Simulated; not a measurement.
# NbCr3: a relaxation

Aim: relax the cell and atoms of NbCr3.

Program: an electronic-structure code. Level of theory: DFT PBEsol, scalar-relativistic, plane waves, PAW. These are calculated values, not measurements.

1 further run of the same task is left out (it didn't finish).

## 1. The starting structure

The structure is cubic, space group Fm-3m (No. 225). The conventional cell has a = 5.964 Å, b = 5.964 Å, c = 5.964 Å, α = 90.00°, β = 90.00°, γ = 90.00°. Nb (site symmetry m-3m) is surrounded by 8 Cr at 2.58 Å. Cr (site symmetry -43m) has 4 Nb at 2.58 Å and 4 Cr at 2.58 Å as nearest neighbours. Cr (site symmetry m-3m) is surrounded by 8 Cr at 2.58 Å.

Coordinates:

```
Nb Cr
1.0
     0.00000    2.98215    2.98215
     2.98215    0.00000    2.98215
     2.98215    2.98215    0.00000
Nb Cr
1 3
Direct
  0.00000 0.00000 0.00000
  0.75000 0.75000 0.75000
  0.25000 0.25000 0.25000
  0.50000 0.50000 0.50000
```

The structure comes from the Materials Project (structure only).

## 2. A first look at the start

Contents of input.yaml:

```yaml
crystal:
  lattice:
    - [0.0, 2.982147, 2.982147]
    - [2.982147, 0.0, 2.982147]
    - [2.982147, 2.982147, 0.0]
  atoms:
    - { symbol: Nb, position: [0.0, 0.0, 0.0] }
    - { symbol: Cr, position: [0.75, 0.75, 0.75], spin: 3.0 }
    - { symbol: Cr, position: [0.25, 0.25, 0.25], spin: 3.0 }
    - { symbol: Cr, position: [0.5, 0.5, 0.5], spin: 3.0 }
basis:
  ecutwfc: 420
kpoints:
  mp_grid: { grid: [6, 6, 6] }
hamiltonian:
  xc: pbesol
scf:
  occupations: { method: gaussian, width: 0.1 }
  lower_state_search: "off"
output:
  forces: true
  stress: true
  eigenvalues: true
  populations: true
magnetization:
  spin_polarized: true
```

Output (excerpt; [...] marks lines left out):

```text
Warning: RAYON_NUM_THREADS=1 ignored (pool sized by the plan → 1); use --threads N
[...]
Pseudopotentials: kind: paw
Pseudopotential: Nb, paw, valence charge 13, recommended cutoff 420 eV (normal), Nb.paw
Pseudopotential: Cr, paw, valence charge 14, recommended cutoff 420 eV (normal), Cr.paw
Functional definition: PBEsol
[...]
Crystal: 4 atoms, lattice volume = 53.042 Å³
Basis set: ecut = 420 eV, 1037 PW (Γ), exchange–correlation on 60×60×60 points (8 copies of the dense FFT grid, shifted against one another)
Bands: 39, of which v1, the nominal top of the filled ones, is band 28 counted from 1 (27 counted from 0)
Symmetry: 48 space group operations
Space group: Fm-3m (ITA 225), of the structure as read, at distance tolerance 3.8e-5 Å
Magnetic group: BNS 225.116 (UNI 1618), of the structure as read, at distance tolerance 3.8e-5 Å
k-points: 16 of 216
[...]
Starting moments: Σ|m| = 9 μB on 3 of 4 sites
[...]
SCF iter   1: F=—  HF=-14546.160267 eV  |F-HF|=—  |Δ(HF+E_count)|=         —  Δρ=2.57e-1 (↑2.57e-1 ↓6.88e-2)  dr2=3.36e1  dr2_m=9.36e0  M=2.104 μB ∫|m|=2.928 μB  β_m=0.30  ethr=3.10e-3  ⟨swp⟩=4.9  Hψ=3888  notcnv=0
[...]
spin=Collinear: Kerker preconditioning applied to the charge; magnetization (m = ρ↑ − ρ↓) channel mixes plain (no charge-response kernel on spin).
[...]
spin-set hold released at iteration 4 (the charge has settled, or the pull on large starting moments outlasts its swing): the magnetisation degrees of freedom join the quasi-Newton model from the next iteration; the mixer history was flushed
[...]
SCF iter  20: F=-14542.655997 eV  HF=-14542.655997 eV  |F-HF|=4.46e-9  |Δ(HF+E_count)|=   1.29e-9  Δρ=1.45e-6 (↑1.45e-6 ↓1.23e-6)  dr2=4.70e-9  dr2_m=3.85e-11  M=-0.000 μB ∫|m|=0.000 μB  ethr=2.70e-11  ⟨swp⟩=1.0  Hψ=2979  notcnv=0
WARN: the starting moments were not kept: the SCF closed with an absolute magnetisation of 4.2e-5 μB, where they sum to 9 μB in size (3 sites). That is at most 0.1 of that sum. Measured as dr2_m measures the in/out step, that magnetisation stands 5.1e-10 eV from none, at or under the [...]
SCF converged after 20 iterations
Magnetization: -0.0000 μB (27.5000 up, 27.5000 down)
Absolute magnetization: 0.0000 μB (∫|ρ↑−ρ↓|, with the PAW one-centre terms)
Spin contamination: 0.0000 ħ² per cell (⟨S²⟩ above its minimum at these occupations)
Per-site moments (μB) at R_I (Å): [(1.3187270281876934e-6, 1.0653287121755652), (8.190750691310474e-6, 1.0653287121755652), (8.190750691229634e-6, 1.0653287121755652), (-1.8966588265235628e-5, 1.0653287121755652)]
Free energy (F): -14542.655997 eV
[...]
E sigma→0 (E₀):  -14542.649390 eV
Entropy (-TS):   -0.013214 eV (-3.303 meV/atom)
Fermi energy:    18.423784 eV
[...]
--- Forces (eV/Å), atoms counted from 1 ---
  atom   1  Nb    -0.00000000     0.00000000     0.00000000
  atom   2  Cr    -0.00000000    -0.00000000     0.00000000
  atom   3  Cr    -0.00000000     0.00000000     0.00000000
  atom   4  Cr     0.00000000    -0.00000000     0.00000000
[...]
--- Stress (GPa, compression-positive) ---
       -9.568573      -0.000000       0.000000
        0.000000      -9.568573       0.000000
        0.000000      -0.000000      -9.568573
  P = ⅓ Tr σ = -9.5686 GPa (-95.686 kbar)
--- Band table (eV; the first three rows and the last of 32) ---
[...]
--- Löwdin populations: 4 sites ---
  site symbol       q [e]    m [muB]
     0     Nb     13.1158     0.0000
     1     Cr     13.8820     0.0000
     2     Cr     13.8820     0.0000
     3     Cr     13.7904    -0.0000
  spilling = 0.005997 (of n_electrons = 55.000000)
```

It took 9.1 s on 1 thread of an Arm CPU, shared host; peak memory 0.34 GiB.

Site by site:

```tsv
atom	Löwdin electrons
Nb1	13.12
Cr2	13.88
Cr3	13.88
Cr4	13.79
```

The Löwdin counts miss 0.33 of the 55 electrons, which the atomic orbitals do not span, so they are no charges.

The probe gives pressure -9.6 GPa, largest force 0.00 eV/Å, gap on this mesh none (metal). Stress or forces are large, so a loose relaxation on a coarse mesh comes first.

## 3. A loose first relaxation

Contents of input.yaml:

```yaml
crystal:
  lattice:
    - [0.0, 2.982147, 2.982147]
    - [2.982147, 0.0, 2.982147]
    - [2.982147, 2.982147, 0.0]
  atoms:
    - { symbol: Nb, position: [0.0, 0.0, 0.0] }
    - { symbol: Cr, position: [0.75, 0.75, 0.75] }
    - { symbol: Cr, position: [0.25, 0.25, 0.25] }
    - { symbol: Cr, position: [0.5, 0.5, 0.5] }
basis:
  ecutwfc: 420
kpoints:
  mp_grid: { grid: [6, 6, 6] }
hamiltonian:
  xc: pbesol
scf:
  occupations: { method: gaussian, width: 0.1 }
output:
  forces: true
  stress: true
  eigenvalues: true
relax:
  adjacent_minimum: "off"
  f_tol: 0.05
  max_steps: 80
  cell: { stress_tol: 0.5 }
```

Output:

```text
Warning: RAYON_NUM_THREADS=1 ignored (pool sized by the plan → 1); use --threads N
Engine: dft, aarch64-unknown-linux-gnu
[... 4 set-up lines as earlier in the session ...]
  exchange = pbesol_x
  correlation = pbesol_c
Crystal: 4 atoms, lattice volume = 53.042 Å³
Basis set: ecut = 420 eV, 1037 PW (Γ), exchange–correlation on 60×60×60 points (8 copies of the dense FFT grid, shifted against one another)
Bands: 33, of which v1, the nominal top of the filled ones, is band 28 counted from 1 (27 counted from 0)
[... 2 set-up lines as earlier in the session ...]
k-points: 16 of 216
Non-local potential: Nb, projectors of the file, l = 0: 3, l = 1: 2, l = 2: 2, l = 3: 1
Non-local potential: Cr, projectors of the file, l = 0: 3, l = 1: 2, l = 2: 3, l = 3: 1
PAW form: soft (Blöchl's): semilocal exchange-correlation on the pseudo side does not see the compensation charge
PAW frozen core: Nb, regenerated for the run's functional, and the local potential with it (the file was generated under x = pbe(κ = 0.804, μ = 0.2195149727645171), c = pbe(β = 0.06672455060314922))
PAW frozen core: Cr, regenerated for the run's functional, and the local potential with it (the file was generated under x = pbe(κ = 0.804, μ = 0.2195149727645171), c = pbe(β = 0.06672455060314922))
PAW one-centre angular grid: Nb, 590 points (default); XC on 64 Gauss nodes
PAW one-centre angular grid: Cr, 590 points (default); XC on 64 Gauss nodes
Initial density: superposition of atomic densities (neutral atoms: chi_scale 0, normalization atom), corrected by the library's trained network
Initial wavefunctions: pseudopotential atomic-orbital guess
Functional: x = pbesol(κ = 0.804, μ = 0.12345679012345678), c = pbesol(β = 0.046)
SCF iter   1: F=—  HF=-14542.672107 eV  |F-HF|=—  |Δ(HF+E_count)|=         —  Δρ=1.64e-2  dr2=1.29e-1  ethr=1.77e-3  ⟨swp⟩=3.9  Hψ=1644  notcnv=0
preconditioner: auto → Kerker (q_TF=auto, 2.745 Å⁻¹)  [metal: Δε(μ)=0.065 eV  Ē_g=3.262 eV  σ=0.100 eV  W_gap=0.35  n_scr=14 (ndim 8)  ℏωp=24.5 eV  f_vac=0.000  D(μ)=2.36/eV (n_scr^D=14)]
SCF iter   2: F=—  HF=-14542.656654 eV  |F-HF|=—  |Δ(HF+E_count)|=   1.55e-2  Δρ=2.90e-3  dr2=4.54e-3  ethr=2.35e-4  ⟨swp⟩=2.2  Hψ=848  notcnv=0  defer=14
SCF iter   3: F=—  HF=-14542.656126 eV  |F-HF|=—  |Δ(HF+E_count)|=   5.28e-4  Δρ=1.69e-3  dr2=1.27e-3  ethr=8.25e-6  ⟨swp⟩=2.0  Hψ=637  notcnv=0  defer=14
SCF iter   4: F=—  HF=-14542.656012 eV  |F-HF|=—  |Δ(HF+E_count)|=   1.14e-4  Δρ=5.76e-4  dr2=1.70e-4  ethr=2.30e-6  ⟨swp⟩=2.1  Hψ=666  notcnv=0  defer=14
SCF iter   5: F=—  HF=-14542.655994 eV  |F-HF|=—  |Δ(HF+E_count)|=   1.81e-5  Δρ=1.03e-4  dr2=5.10e-6  ethr=3.10e-7  ⟨swp⟩=2.0  Hψ=642  notcnv=0  defer=14
SCF iter   6: F=—  HF=-14542.655997 eV  |F-HF|=—  |Δ(HF+E_count)|=   3.29e-6  Δρ=3.02e-5  dr2=5.98e-7  ethr=9.27e-9  ⟨swp⟩=2.1  Hψ=709  notcnv=0  defer=14
SCF iter   7: F=-14542.655997 eV  HF=-14542.655997 eV  |F-HF|=2.13e-8  |Δ(HF+E_count)|=   3.68e-8  Δρ=6.83e-6  dr2=2.09e-8  ethr=1.82e-10  ⟨swp⟩=6.4  Hψ=1714  notcnv=0
SCF 1 converged in 7 iterations: F = -14542.655997 eV  dr2 = 2.09e-8
relax step   1: F+E_penalty+E_count = -14542.65599676 eV  Δ(F+E_penalty+E_count) = +0.000e0 eV  max|allowed force component| = 1.619e-17 eV/Å  Δτ_max = 0.0000 Å  P = -9.568 GPa  Ω = 53.042 Å³  (7 SCF iters, dr2 threshold 1.00e-7 eV, accepted)
Crystal: 4 atoms, lattice volume = 50.152 Å³
Basis set: ecut = 420 eV, 941 PW (Γ), exchange–correlation on 60×60×60 points (8 copies of the dense FFT grid, shifted against one another)
Initial density: handed on by an earlier stage of this run
Initial wavefunctions: those handed on with the density
iter 1 solved again at ethr=1.89e-4 eV; its pass at ethr=3.10e-3 eV (dr2=1.04e-1 eV) is discarded
SCF iter   1: F=—  HF=-14542.730801 eV  |F-HF|=—  |Δ(HF+E_count)|=         —  Δρ=1.29e-2  dr2=1.04e-1  ethr=1.89e-4  ⟨swp⟩=1.0  Hψ=2519  notcnv=0
preconditioner: auto → none  [insulator: Δε(μ)=0.104 eV  Ē_g=3.463 eV  σ=0.100 eV  W_gap=0.52  n_scr=14 (ndim 8)  ℏωp=25.1 eV  f_vac=0.000  D(μ)=2.33/eV (n_scr^D=14)  ε∞_Penn≈53.7]
SCF iter   2: F=—  HF=-14542.720989 eV  |F-HF|=—  |Δ(HF+E_count)|=   9.81e-3  Δρ=6.80e-3  dr2=2.24e-2  ethr=1.89e-4  ⟨swp⟩=2.0  Hψ=788  notcnv=0
SCF iter   3: F=—  HF=-14542.718814 eV  |F-HF|=—  |Δ(HF+E_count)|=   2.17e-3  Δρ=1.74e-3  dr2=1.17e-3  ethr=4.07e-5  ⟨swp⟩=2.0  Hψ=689  notcnv=0
SCF iter   4: F=—  HF=-14542.719076 eV  |F-HF|=—  |Δ(HF+E_count)|=   2.62e-4  Δρ=2.53e-4  dr2=3.87e-5  ethr=2.13e-6  ⟨swp⟩=2.1  Hψ=698  notcnv=0
SCF iter   5: F=—  HF=-14542.719077 eV  |F-HF|=—  |Δ(HF+E_count)|=   3.59e-7  Δρ=1.25e-4  dr2=6.22e-6  ethr=7.04e-8  ⟨swp⟩=2.0  Hψ=708  notcnv=0
SCF iter   6: F=-14542.719075 eV  HF=-14542.719075 eV  |F-HF|=8.24e-8  |Δ(HF+E_count)|=   1.87e-6  Δρ=1.33e-5  dr2=9.39e-8  ethr=7.27e-10  ⟨swp⟩=3.1  Hψ=2068  notcnv=0
SCF 2 converged in 6 iterations: F = -14542.719075 eV  dr2 = 9.39e-8
relax step   2: F+E_penalty+E_count = -14542.71907489 eV  Δ(F+E_penalty+E_count) = -6.308e-2 eV  max|allowed force component| = 4.626e-17 eV/Å  Δτ_max = 0.0000 Å  P = +3.320 GPa  Ω = 50.152 Å³  energy of the carried Pulay correction = +1.209e-3 eV  (6 SCF iters, dr2 threshold 4.00e-7 eV, accepted)
Crystal: 4 atoms, lattice volume = 50.866 Å³
Basis set: ecut = 420 eV, 965 PW (Γ), exchange–correlation on 60×60×60 points (8 copies of the dense FFT grid, shifted against one another)
iter 1 solved again at ethr=1.23e-5 eV; its pass at ethr=3.10e-3 eV (dr2=6.75e-3 eV) is discarded
SCF iter   1: F=—  HF=-14542.726306 eV  |F-HF|=—  |Δ(HF+E_count)|=         —  Δρ=3.24e-3  dr2=6.84e-3  ethr=1.23e-5  ⟨swp⟩=1.0  Hψ=2518  notcnv=0
preconditioner: auto → Kerker (q_TF=auto, 2.764 Å⁻¹)  [metal: Δε(μ)=0.094 eV  Ē_g=3.354 eV  σ=0.100 eV  W_gap=0.48  n_scr=14 (ndim 8)  ℏωp=25.0 eV  f_vac=0.000  D(μ)=2.59/eV (n_scr^D=26)]
SCF iter   2: F=—  HF=-14542.725559 eV  |F-HF|=—  |Δ(HF+E_count)|=   7.47e-4  Δρ=9.88e-4  dr2=3.71e-4  ethr=1.23e-5  ⟨swp⟩=2.0  Hψ=692  notcnv=0
SCF iter   3: F=—  HF=-14542.725575 eV  |F-HF|=—  |Δ(HF+E_count)|=   1.56e-5  Δρ=4.92e-4  dr2=8.80e-5  ethr=6.74e-7  ⟨swp⟩=1.3  Hψ=538  notcnv=0
SCF iter   4: F=—  HF=-14542.725594 eV  |F-HF|=—  |Δ(HF+E_count)|=   1.90e-5  Δρ=1.32e-4  dr2=7.70e-6  ethr=1.60e-7  ⟨swp⟩=2.0  Hψ=694  notcnv=0
iter 5 did not close the SCF: its close was put off for the readings that it lacked (scf_convergence_deferred on its scf_iter line)
SCF iter   5: F=-14542.725593 eV  HF=-14542.725593 eV  |F-HF|=2.03e-7  |Δ(HF+E_count)|=   5.78e-7  Δρ=2.19e-5  dr2=2.64e-7  ethr=1.40e-8  ⟨swp⟩=2.0  Hψ=694  notcnv=0
SCF iter   6: F=-14542.725593 eV  HF=-14542.725593 eV  |F-HF|=3.74e-8  |Δ(HF+E_count)|=   2.31e-8  Δρ=9.76e-6  dr2=4.41e-8  ethr=4.81e-10  ⟨swp⟩=2.2  Hψ=1753  notcnv=0
SCF 3 converged in 6 iterations: F = -14542.725593 eV  dr2 = 4.41e-8
relax step   3: F+E_penalty+E_count = -14542.72559293 eV  Δ(F+E_penalty+E_count) = -6.518e-3 eV  max|allowed force component| = 3.701e-17 eV/Å  Δτ_max = 0.0000 Å  P = -0.215 GPa  Ω = 50.866 Å³  energy of the carried Pulay correction = +9.041e-4 eV  (6 SCF iters, dr2 threshold 4.00e-7 eV, accepted)
Initial wavefunctions: pseudopotential atomic-orbital guess (no wavefunctions were taken with the density)
iter 1 solved again at ethr=1.20e-7 eV; its pass at ethr=3.10e-3 eV (dr2=6.61e-5 eV) is discarded
SCF iter   1: F=—  HF=-14542.724871 eV  |F-HF|=—  |Δ(HF+E_count)|=         —  Δρ=4.78e-5  dr2=1.93e-7  ethr=1.20e-7  ⟨swp⟩=3.0  Hψ=3024  notcnv=0
preconditioner: auto → Kerker (q_TF=auto, 2.764 Å⁻¹)  [metal: Δε(μ)=0.093 eV  Ē_g=3.365 eV  σ=0.100 eV  W_gap=0.48  n_scr=14 (ndim 8)  ℏωp=25.0 eV  f_vac=0.000  D(μ)=2.54/eV (n_scr^D=14)]
SCF iter   2: F=—  HF=-14542.724874 eV  |F-HF|=—  |Δ(HF+E_count)|=   3.27e-6  Δρ=2.55e-5  dr2=5.84e-8  ethr=3.51e-10  ⟨swp⟩=2.0  Hψ=759  notcnv=0
iter 3 did not close the SCF: its close was put off for the readings that it lacked (scf_convergence_deferred on its scf_iter line)
SCF iter   3: F=-14542.724874 eV  HF=-14542.724874 eV  |F-HF|=1.42e-9  |Δ(HF+E_count)|=   5.28e-8  Δρ=2.64e-6  dr2=2.28e-9  ethr=1.06e-10  ⟨swp⟩=2.0  Hψ=744  notcnv=0
iter 4 did not close the SCF: its close was put off for the readings that it lacked (scf_convergence_deferred on its scf_iter line)
SCF iter   4: F=-14542.724874 eV  HF=-14542.724874 eV  |F-HF|=8.99e-10  |Δ(HF+E_count)|=  1.38e-10  Δρ=1.41e-6  dr2=1.10e-9  ethr=4.14e-12  ⟨swp⟩=2.3  Hψ=969  notcnv=0
iter 5 did not close the SCF: its close was put off for the readings that it lacked (scf_convergence_deferred on its scf_iter line)
SCF iter   5: F=-14542.724874 eV  HF=-14542.724874 eV  |F-HF|=8.37e-11  |Δ(HF+E_count)|=  6.00e-11  Δρ=4.48e-7  dr2=1.17e-10  ethr=2.00e-12  ⟨swp⟩=2.0  Hψ=675  notcnv=0
SCF iter   6: F=-14542.724874 eV  HF=-14542.724874 eV  |F-HF|=7.28e-12  |Δ(HF+E_count)|=  7.28e-12  Δρ=8.01e-8  dr2=4.09e-12  ethr=1.00e-12  ⟨swp⟩=1.0  Hψ=1120  notcnv=0
SCF 4 converged in 6 iterations: F = -14542.724874 eV  dr2 = 4.09e-12
relax step   4: F+E_penalty+E_count = -14542.72487399 eV  Δ(F+E_penalty+E_count) = +7.189e-4 eV  max|allowed force component| = 5.551e-17 eV/Å  Δτ_max = 0.0000 Å  P = -0.234 GPa  Ω = 50.866 Å³  stress off target by 2.34e-1 GPa  SCF on the basis re-selected at this cell (its energy is not comparable with the rows above)  (6 SCF iters)
basis re-selected at this cell: Δ(F+E_penalty+E_count) = +7.189e-4 eV, ΔP = -0.019 GPa vs the last step (what re-selecting the basis moved, of the pressure what is left beyond the Pulay correction that the steps carried, after the strain that the cell walked since its last selection, with what the two solves' SCF thresholds leave and, on support functions, any second-order correction that the steps lacked; it is no measure of the basis error at this ecutwfc). This SCF's stress stands 2.34e-1 GPa from its target on what of the cell is left free (relax.cell.stress_tol is 5.00e-1 GPa) and its largest allowed force component is 5.55e-17 eV/Å (relax.f_tol is 5.00e-2 eV/Å): within both
SCF converged after 6 iterations
Free energy (F): -14542.724874 eV
Harris-Foulkes:  -14542.724874 eV  (|F-HF|=7.28e-12)
Internal energy: -14542.712165 eV  (E = F + TS)
E sigma→0 (E₀):  -14542.718519 eV
Entropy (-TS):   -0.012709 eV (-3.177 meV/atom)
Fermi energy:    19.340379 eV
--- Per-component energies (eV) ---
  E_band       = -468.767724
  E_kinetic    = 1431.396306
  E_local      = -4278.521166  (includes V_loc(G=0)·N_el)
  E_nonlocal   = 362.462027
  E_hartree    = 1796.383250
  E_xc         = -593.918961
  E_vxc        = -750.020368  (∫ρ·V_xc dr)
  E_paw        = -6519.794070  (= ΣΔE_a)
  E_vpaw       = -826.852203  (= ΣTr[D̂ρ^β])
  E_aug_tail   = 0.001133  (compensation charges beyond the density's cutoff)
  E_ewald      = -6741.389390
  E_core_change = 0.668707  (= ΣΔE_core)
  E_smearing   = -0.012709  (= −TS)
  E_closure    = 0.000000  (closes the sum)
  Σ components = -14542.724874   (vs F -14542.724874, Δ=0.00e0)
--- Forces (eV/Å), atoms counted from 1 ---
  atom   1  Nb     0.00000000    -0.00000000     0.00000000
  atom   2  Cr     0.00000000     0.00000000    -0.00000000
  atom   3  Cr    -0.00000000    -0.00000000     0.00000000
  atom   4  Cr     0.00000000    -0.00000000    -0.00000000
  max |Σ_I F_I| component: 1.85e-17 eV/Å
--- Stress (GPa, compression-positive) ---
       -0.233571       0.000000       0.000000
        0.000000      -0.233571       0.000000
        0.000000       0.000000      -0.233571
  P = ⅓ Tr σ = -0.2336 GPa (-2.336 kbar)
--- Band table (eV; the first three rows and the last of 16) ---
  k-point 0: bands = ["-51.9138", "-51.6758", "-51.6721", "-34.6608", "-23.4373", "-23.4373", "-23.4373", "-23.2420", "-23.2420", "-23.2420", "-23.0463", "-23.0463", "-23.0463", "-10.8835", "-10.8835", "-10.8835", "12.1418", "15.1808", "15.1808", "17.0706", "17.0706", "17.0706", "17.8527", "17.8527", "17.8527", "18.8742", "18.8742", "18.8742", "20.6610", "20.6610", "21.0096", "21.0096", "22.7235"]
  k-point 1: bands = ["-51.9073", "-51.6782", "-51.6762", "-34.6625", "-23.4520", "-23.4520", "-23.4518", "-23.2288", "-23.2288", "-23.2048", "-23.0664", "-23.0454", "-23.0454", "-10.8918", "-10.8827", "-10.8827", "12.6043", "15.4425", "15.4425", "16.6906", "17.0456", "17.0456", "17.8519", "17.9254", "17.9254", "18.7288", "18.7288", "19.2648", "20.6021", "20.6021", "20.9953", "20.9953", "21.5387"]
  k-point 2: bands = ["-51.8931", "-51.6875", "-51.6809", "-34.6659", "-23.4765", "-23.4765", "-23.4550", "-23.2082", "-23.2082", "-23.1591", "-23.1043", "-23.0429", "-23.0429", "-10.9073", "-10.8813", "-10.8813", "13.8250", "16.1280", "16.1280", "16.5201", "17.1452", "17.1504", "17.1504", "17.8356", "17.8356", "18.2795", "18.2795", "19.3679", "20.4716", "20.5698", "20.5698", "20.9792", "20.9792"]
  k-point 15: bands = ["-51.8753", "-51.6959", "-51.6900", "-34.6696", "-23.5449", "-23.5102", "-23.4074", "-23.2675", "-23.1250", "-23.1185", "-23.0972", "-23.0607", "-23.0420", "-10.9124", "-10.8839", "-10.8727", "15.1374", "15.2179", "15.9735", "16.2382", "17.5460", "17.5880", "17.8311", "17.8753", "18.4332", "18.4771", "19.1939", "19.2382", "20.0838", "20.0934", "20.5781", "20.7900", "21.1549"]
--- Relaxed structure (3 steps of the walk, 3 accepted, 1 SCFs on fresh bases) ---
  F+E_penalty+E_count = -14542.72487399 eV   max|allowed force component| = 5.551e-17 eV/Å   (the final SCF, on the basis selected at the relaxed cell)
  cell:  # Å, volume = 50.8660 Å³
    - [-7.643058049343386e-35, 2.94080222526424, 2.94080222526424]
    - [2.94080222526424, -6.369215041119487e-35, 2.94080222526424]
    - [2.94080222526424, 2.94080222526424, 2.675070317270185e-34]
  atoms:
    - { symbol: Nb, position: [-1.0502982854000868e-34, -1.681822714811971e-36, 9.964799585261032e-35] }
    - { symbol: Cr, position: [0.7500000000000001, 0.7500000000000001, 0.7500000000000001] }
    - { symbol: Cr, position: [0.25, 0.25, 0.25] }
    - { symbol: Cr, position: [0.5, 0.5, 0.5] }
```

Wall time 8.4 s (1 thread of an Arm CPU, shared host); peak memory 0.34 GiB.

Step by step:

| step | energy from step 1 (eV/cell) | largest force component (eV/Å) | pressure (GPa) | volume (Å³) |
| --- | --- | --- | --- | --- |
| 1 | 0.0000 | 0.0000 | -9.57 | 53.04 |
| 2 | -0.0631 | 0.0000 | 3.32 | 50.15 |
| 3 | -0.0696 | 0.0000 | -0.21 | 50.87 |
| 4 | -0.0689 | 0.0000 | -0.23 | 50.87 |

Step 1 is the start. Step 4 repeats the geometry before it on a plane-wave basis chosen anew for that cell, so its energy need not be comparable with the rows above.

Lengths and angles in the start's conventional setting:

|  | before | after | change |
| --- | --- | --- | --- |
| a (Å) | 5.964 | 5.882 | -1.4 % |
| b (Å) | 5.964 | 5.882 | -1.4 % |
| c (Å) | 5.964 | 5.882 | -1.4 % |
| volume (Å³/atom) | 13.26 | 12.72 | -4.1 % |
| shortest distance (Å) | 2.583 | 2.547 | -1.4 % |
| space group (0.01 Å) | Fm-3m | Fm-3m | same |

Forces and stress were held to the start's 48 operations: a distortion of lower symmetry was not tested.

(Part 1 of 2 ends here.)
